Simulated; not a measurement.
# TiO2: response to strain, part 2 of 2

Aim: deform TiO2 (equal xx and yy strain of +3 %) and compute stress, forces and field gradients with LAPW, PAW and all-electron datasets made for the crystal.

DFT PBE; a database cell (COD). «Crystal datasets» are all-electron PAW datasets made for this crystal.

## 5. All-electron PAW on datasets made for the crystal

Contents of input.yaml:

```yaml
crystal:
  lattice:
    - [4.73182, 0.0, 0.0]
    - [0.0, 4.73182, 0.0]
    - [0.0, 0.0, 2.959]
  atoms:
    - { symbol: Ti, position: [0.0, 0.0, 0.0] }
    - { symbol: Ti, position: [0.5, 0.5, 0.5] }
    - { symbol: O, position: [0.306, 0.306, 0.0] }
    - { symbol: O, position: [0.194, 0.806, 0.5] }
    - { symbol: O, position: [0.694, 0.694, 0.0] }
    - { symbol: O, position: [0.806, 0.194, 0.5] }
kpoints:
  mp_grid: { grid: [7, 7, 10] }
scf:
  occupations: { method: fermi_dirac, width: 0.05 }
hamiltonian:
  xc: pbe
  pseudopotentials: { kind: all_electron, datasets: crystal }
output:
  forces: true
  stress: true
  eigenvalues: true
  efg: { contact_densities: true }
```

Launch:

```
> dft run input.yaml --threads 2 --pin off --max-ram 6144MiB --backend cpu --events-out ev --progress --plain --runs-dir out
```

The program printed:

```text
hamiltonian.pseudopotentials.datasets: crystal makes datasets for this crystal and solves the spheres of its atoms anew in each pass: cutoff 460.0 eV, the density's 1840.0 eV; for an error of 0.50 meV an atom under PBE, 3.0 meV for the cell; an energy difference from a run of another recipe may be off by several times the error for the cell, under r2SCAN by more, where some 0.1 meV an atom stays at smaller errors; O in spheres of 0.915 Å, 6 of its electrons in bands; Ti in spheres of 1.048 Å, 12 of its electrons in bands
Engine: dft
Pseudopotentials: kind: all_electron
Pseudopotential: Ti, paw, valence charge 12, recommended cutoff 460 eV (normal), Koelling and Harmon's equation, gaussian nucleus
Pseudopotential: O, paw, valence charge 6, recommended cutoff 460 eV (normal), Koelling and Harmon's equation, gaussian nucleus
Functional definition: PBE
  parameter kappa = 0.804
  parameter beta = 0.06672455060314922
  exchange = pbe_x(kappa = kappa, mu = beta*pi^2/3)
  correlation = pbe_c(beta = beta)
Crystal: 6 atoms, lattice volume = 66.252 Å³
Basis set: ecut = 460 eV, 1511 PW (Γ), exchange–correlation on 72×72×48 points (8 copies of the dense FFT grid, shifted against one another)
Bands: 30, of which v1, the nominal top of the filled ones, is band 24 counted from 1 (23 counted from 0)
Symmetry: 16 space group operations
Space group: P42/mnm (ITA 136), of the structure as read, at distance tolerance 4.0e-5 Å
k-points: 60 of 490
Non-local potential: Ti, projectors of the file, l = 0: 2, l = 1: 3, l = 2: 2
Non-local potential: O, projectors of the file, l = 0: 1, l = 1: 2
PAW form: soft (Blöchl's): semilocal exchange-correlation on the pseudo side does not see the compensation charge
PAW one-centre angular grid: Ti, 590 points (default); XC on its mesh's 1861 points in the sphere
PAW one-centre angular grid: O, 110 points (default); XC on its mesh's 1915 points in the sphere
Initial density: superposition of atomic densities (neutral atoms: chi_scale 0, normalization atom)
Initial wavefunctions: pseudopotential atomic-orbital guess
Functional: x = pbe(κ = 0.804, μ = 0.2195149727645171), c = pbe(β = 0.06672455060314922)
iter 1 solved again at ethr=8.76e-2 eV; its pass at ethr=1.00e-1 eV (dr2=4.21e1 eV) is discarded
SCF iter   1: F=—  HF=-54677.827042 eV  |F-HF|=—  |Δ(HF+E_count)|=         —  Δρ=2.50e-1  dr2=4.17e1  ethr=8.76e-2  ⟨swp⟩=2.0  Hψ=8344  notcnv=0
preconditioner: auto → Resta (q_TF=auto, 2.586 Å⁻¹)  ε∞=3.6  [insulator: Δε(μ)=5.957 eV  Ē_g=18.899 eV  σ=0.050 eV  W_gap=1.00  n_scr=18 (ndim 8)  ℏωp=30.3 eV  f_vac=0.000  D(μ)=0.00/eV (n_scr^D=0)  ε∞_Penn≈3.6]
SCF iter   2: F=—  HF=-54669.470491 eV  |F-HF|=—  |Δ(HF+E_count)|=    8.36e0  Δρ=1.39e-1  dr2=8.66e0  ethr=8.69e-2  ⟨swp⟩=4.0  Hψ=5063  notcnv=0
SCF iter   3: F=—  HF=-54668.483353 eV  |F-HF|=—  |Δ(HF+E_count)|=   9.87e-1  Δρ=4.18e-2  dr2=1.23e0  ethr=1.80e-2  ⟨swp⟩=3.6  Hψ=4296  notcnv=0
SCF iter   4: F=—  HF=-54668.700472 eV  |F-HF|=—  |Δ(HF+E_count)|=   2.17e-1  Δρ=6.12e-2  dr2=2.55e0  ethr=2.56e-3  ⟨swp⟩=4.0  Hψ=5442  notcnv=0  defer=3
SCF iter   5: F=—  HF=-54668.506501 eV  |F-HF|=—  |Δ(HF+E_count)|=   1.94e-1  Δρ=4.15e-2  dr2=1.23e0  ethr=2.56e-3  ⟨swp⟩=2.0  Hψ=3603  notcnv=0
iter 6 solved again at ethr=1.05e-4 eV; its pass at ethr=2.55e-3 eV (dr2=5.03e-2 eV) is discarded
SCF iter   6: F=—  HF=-54668.359450 eV  |F-HF|=—  |Δ(HF+E_count)|=   1.47e-1  Δρ=8.65e-3  dr2=5.08e-2  ethr=1.05e-4  ⟨swp⟩=2.2  Hψ=8009  notcnv=0
SCF iter   7: F=—  HF=-54668.352962 eV  |F-HF|=—  |Δ(HF+E_count)|=   6.49e-3  Δρ=4.38e-3  dr2=1.47e-2  ethr=1.05e-4  ⟨swp⟩=2.0  Hψ=3600  notcnv=0
SCF iter   8: F=—  HF=-54668.353053 eV  |F-HF|=—  |Δ(HF+E_count)|=   9.12e-5  Δρ=4.90e-4  dr2=1.51e-4  ethr=3.06e-5  ⟨swp⟩=3.0  Hψ=3963  notcnv=0
SCF iter   9: F=—  HF=-54668.353107 eV  |F-HF|=—  |Δ(HF+E_count)|=   5.30e-5  Δρ=4.92e-4  dr2=1.89e-4  ethr=3.14e-7  ⟨swp⟩=3.0  Hψ=4556  notcnv=0
SCF iter  10: F=—  HF=-54668.353086 eV  |F-HF|=—  |Δ(HF+E_count)|=   2.07e-5  Δρ=2.86e-4  dr2=6.16e-5  ethr=3.14e-7  ⟨swp⟩=2.0  Hψ=3240  notcnv=0
SCF iter  11: F=—  HF=-54668.353081 eV  |F-HF|=—  |Δ(HF+E_count)|=   4.30e-6  Δρ=2.17e-5  dr2=3.64e-7  ethr=1.28e-7  ⟨swp⟩=3.1  Hψ=3576  notcnv=0
SCF iter  12: F=-54668.353081 eV  HF=-54668.353082 eV  |F-HF|=7.59e-8  |Δ(HF+E_count)|=   7.07e-8  Δρ=1.14e-5  dr2=8.95e-8  ethr=7.59e-10  ⟨swp⟩=4.0  Hψ=4754  notcnv=0
SCF 1 converged in 12 iterations: F = -54668.353089 eV  dr2 = 8.95e-8
  Residual-converged pass: ⟨swp⟩=3.8  Hψ=4580  notcnv=0  max |occ|·‖R‖ = 6.6e-6 eV (tolerance 6.7e-6 eV)  dr2=9.20e-8  dr2_onsite=2.87e-8  max |Δocc| = 4.0e-13
SCF converged after 12 iterations
Free energy (F): -54668.353089 eV
Harris-Foulkes:  -54668.353089 eV  (|F-HF|=7.59e-8)
Internal energy: -54668.353089 eV  (E = F + TS)
E sigma→0 (E₀):  -54668.353089 eV
Past the cutoff: the bands carry plane waves up to 1.75 times it, of which those up to 1.5 times it add -0.000126 eV an atom, each by itself; the spheres take 0.000110 eV an atom off the energy for waves past 1.75 times it
By the cutoff:   a pressure is off by up to 0.006 GPa (1.2 times the spheres' own share and the shells' term, over an atom's volume, and 0.004 GPa: a bound that held against runs at twice the plane waves)
Past the cutoffs: a stress includes 0.0015 GPa for waves and charges beyond them, in addition to the slope of what the spheres take
In the spheres:  the bands' charges fall short by 6.4e-7 e at most (sound up to 1e-3)
Fermi energy:    9.319325 eV
--- Per-component energies (eV) ---
  The terms above E_closure are by the made datasets' own strengths, without shells solved beside the bands.
--- Forces (eV/Å), atoms counted from 1 ---
  atom   1  Ti     0.00000000    -0.00000000     0.00000000
  atom   2  Ti    -0.00000000     0.00000000     0.00000000
  atom   3  O      0.08166223     0.08166223     0.00000000
  atom   4  O     -0.08166223     0.08166223     0.00000000
  atom   5  O     -0.08166223    -0.08166223     0.00000000
  atom   6  O      0.08166223    -0.08166223     0.00000000
  max |Σ_I F_I| component: 1.39e-17 eV/Å
--- Stress (GPa, compression-positive) ---
       -7.321450       0.000000       0.000000
        0.000000      -7.321450       0.000000
        0.000000       0.000000      -4.580739
  P = ⅓ Tr σ = -6.4079 GPa (-64.079 kbar)
--- PAW observables at the nuclei: V_zz in 10²¹ V/m², potentials from the cell's mean, atoms counted from 1 ---
  atom   1  Ti V_zz =    +3.496094   η = 0.5484   by run symmetry: allowed
            electrostatic potential = -2525.655245 V   contact ρ = 56838.590515 e/Å³
  atom   2  Ti V_zz =    +3.496094   η = 0.5484   by run symmetry: allowed
            electrostatic potential = -2525.655245 V   contact ρ = 56838.590515 e/Å³
  atom   3  O  V_zz =    +2.732844   η = 0.6333   by run symmetry: allowed
            electrostatic potential = -623.816411 V   contact ρ = 2158.170491 e/Å³
  atom   4  O  V_zz =    +2.732844   η = 0.6333   by run symmetry: allowed
            electrostatic potential = -623.816411 V   contact ρ = 2158.170491 e/Å³
  atom   5  O  V_zz =    +2.732844   η = 0.6333   by run symmetry: allowed
            electrostatic potential = -623.816411 V   contact ρ = 2158.170491 e/Å³
  atom   6  O  V_zz =    +2.732844   η = 0.6333   by run symmetry: allowed
            electrostatic potential = -623.816411 V   contact ρ = 2158.170491 e/Å³
--- Band table (eV; the first three rows and the last of 60) ---
  k-point 0: bands = ["-48.5058", "-48.4941", "-24.7762", "-24.7762", "-24.6483", "-24.6483", "-24.5947", "-24.5715", "-9.4315", "-8.3723", "-7.7600", "-7.7600", "2.9877", "3.4572", "3.9729", "4.9280", "4.9280", "5.9855", "5.9855", "6.7456", "7.8553", "8.0328", "8.0328", "8.4088", "10.2534", "10.5144", "10.8820"]
  k-point 1: bands = ["-48.5018", "-48.4907", "-24.7662", "-24.7662", "-24.6460", "-24.6460", "-24.6357", "-24.6140", "-9.3330", "-8.3148", "-7.8035", "-7.8035", "3.1331", "3.5679", "4.0855", "4.7778", "4.7778", "6.2153", "6.2153", "6.4282", "7.4333", "7.8462", "7.8462", "8.3909", "10.4994", "10.6170", "10.7988"]
  k-point 2: bands = ["-48.4913", "-48.4819", "-24.7415", "-24.7394", "-24.7394", "-24.7241", "-24.6402", "-24.6402", "-9.0641", "-8.1723", "-7.9174", "-7.9174", "3.5298", "3.8604", "4.4171", "4.6008", "4.6008", "5.7255", "6.5618", "6.6018", "6.6018", "7.3604", "7.3604", "8.2704", "10.6384", "10.8162", "10.9669"]
  k-point 59: bands = ["-48.4611", "-48.4611", "-25.0070", "-25.0060", "-24.6545", "-24.6533", "-24.6410", "-24.6409", "-8.3273", "-8.2829", "-7.9806", "-7.9338", "3.9154", "4.1531", "4.1653", "4.3688", "5.0782", "5.2263", "5.7339", "5.7879", "7.2982", "7.3153", "7.6857", "7.7668", "10.7367", "10.9288", "11.5154"]
```

Run time: 13 s. Hardware: 2 threads of Intel Xeon Platinum 8488C (Sapphire Rapids), shared host; peak memory 0.87 GiB.

Result: pressure -6.41 GPa; gap on the k mesh 1.84 eV; largest force 0.115 eV/Å; Vzz Ti1 3.50 (η = 0.55), O3 2.73 (η = 0.63) (10²¹ V/m²).

## 6. Stress and forces compared

Stress (GPa, compression positive):

```
          method     xx     yy     zz    yz    xz    xy
            LAPW  -7.33  -7.33  -4.59  0.00  0.00  0.00
             PAW  -7.35  -7.35  -4.60  0.00  0.00  0.00
crystal datasets  -7.32  -7.32  -4.58  0.00  0.00  0.00
```

Forces (eV/Å):

```
atom  LAPW x  LAPW y  LAPW z   PAW x   PAW y  PAW z  crystal datasets x  crystal datasets y  crystal datasets z
 Ti1   0.000   0.000   0.000   0.000   0.000  0.000               0.000               0.000               0.000
 Ti2   0.000   0.000   0.000   0.000   0.000  0.000               0.000               0.000               0.000
  O3   0.082   0.082   0.000   0.082   0.082  0.000               0.082               0.082               0.000
  O4  -0.082   0.082   0.000  -0.082   0.082  0.000              -0.082               0.082               0.000
  O5  -0.082  -0.082   0.000  -0.082  -0.082  0.000              -0.082              -0.082               0.000
  O6   0.082  -0.082   0.000   0.082  -0.082  0.000               0.082              -0.082               0.000
```

| method | pressure (GPa) | gap on the k mesh (eV) | largest force (eV/Å) | Vzz Ti1 (10²¹ V/m²) | Vzz O3 (10²¹ V/m²) | SCF cycles, all passes |
| --- | --- | --- | --- | --- | --- | --- |
| LAPW | -6.41 | 1.84 | 0.116 | – | – | 13 |
| PAW | -6.43 | 1.85 | 0.115 | 3.60 | 2.82 | 7 |
| crystal datasets | -6.41 | 1.84 | 0.115 | 3.50 | 2.73 | 12 |

## 7. Outcome

What follows sums up all 2 parts.

```
                                 quantity                                              value
                                 pressure  LAPW -6.41, PAW -6.43, crystal datasets -6.41 GPa
largest shear or deviatoric stress (LAPW)                                           1.83 GPa
```

The largest part of the stress beyond the pressure is 1.83 GPa in size, in the zz component; the atoms are carried along and not relaxed. No run of the undeformed cell stands beside it, so the pressure holds what the given cell had before the change. PAW: stress within 0.02 GPa of LAPW, forces within 1 meV/Å. Crystal datasets: stress within 0.01 GPa of LAPW, forces within 1 meV/Å.
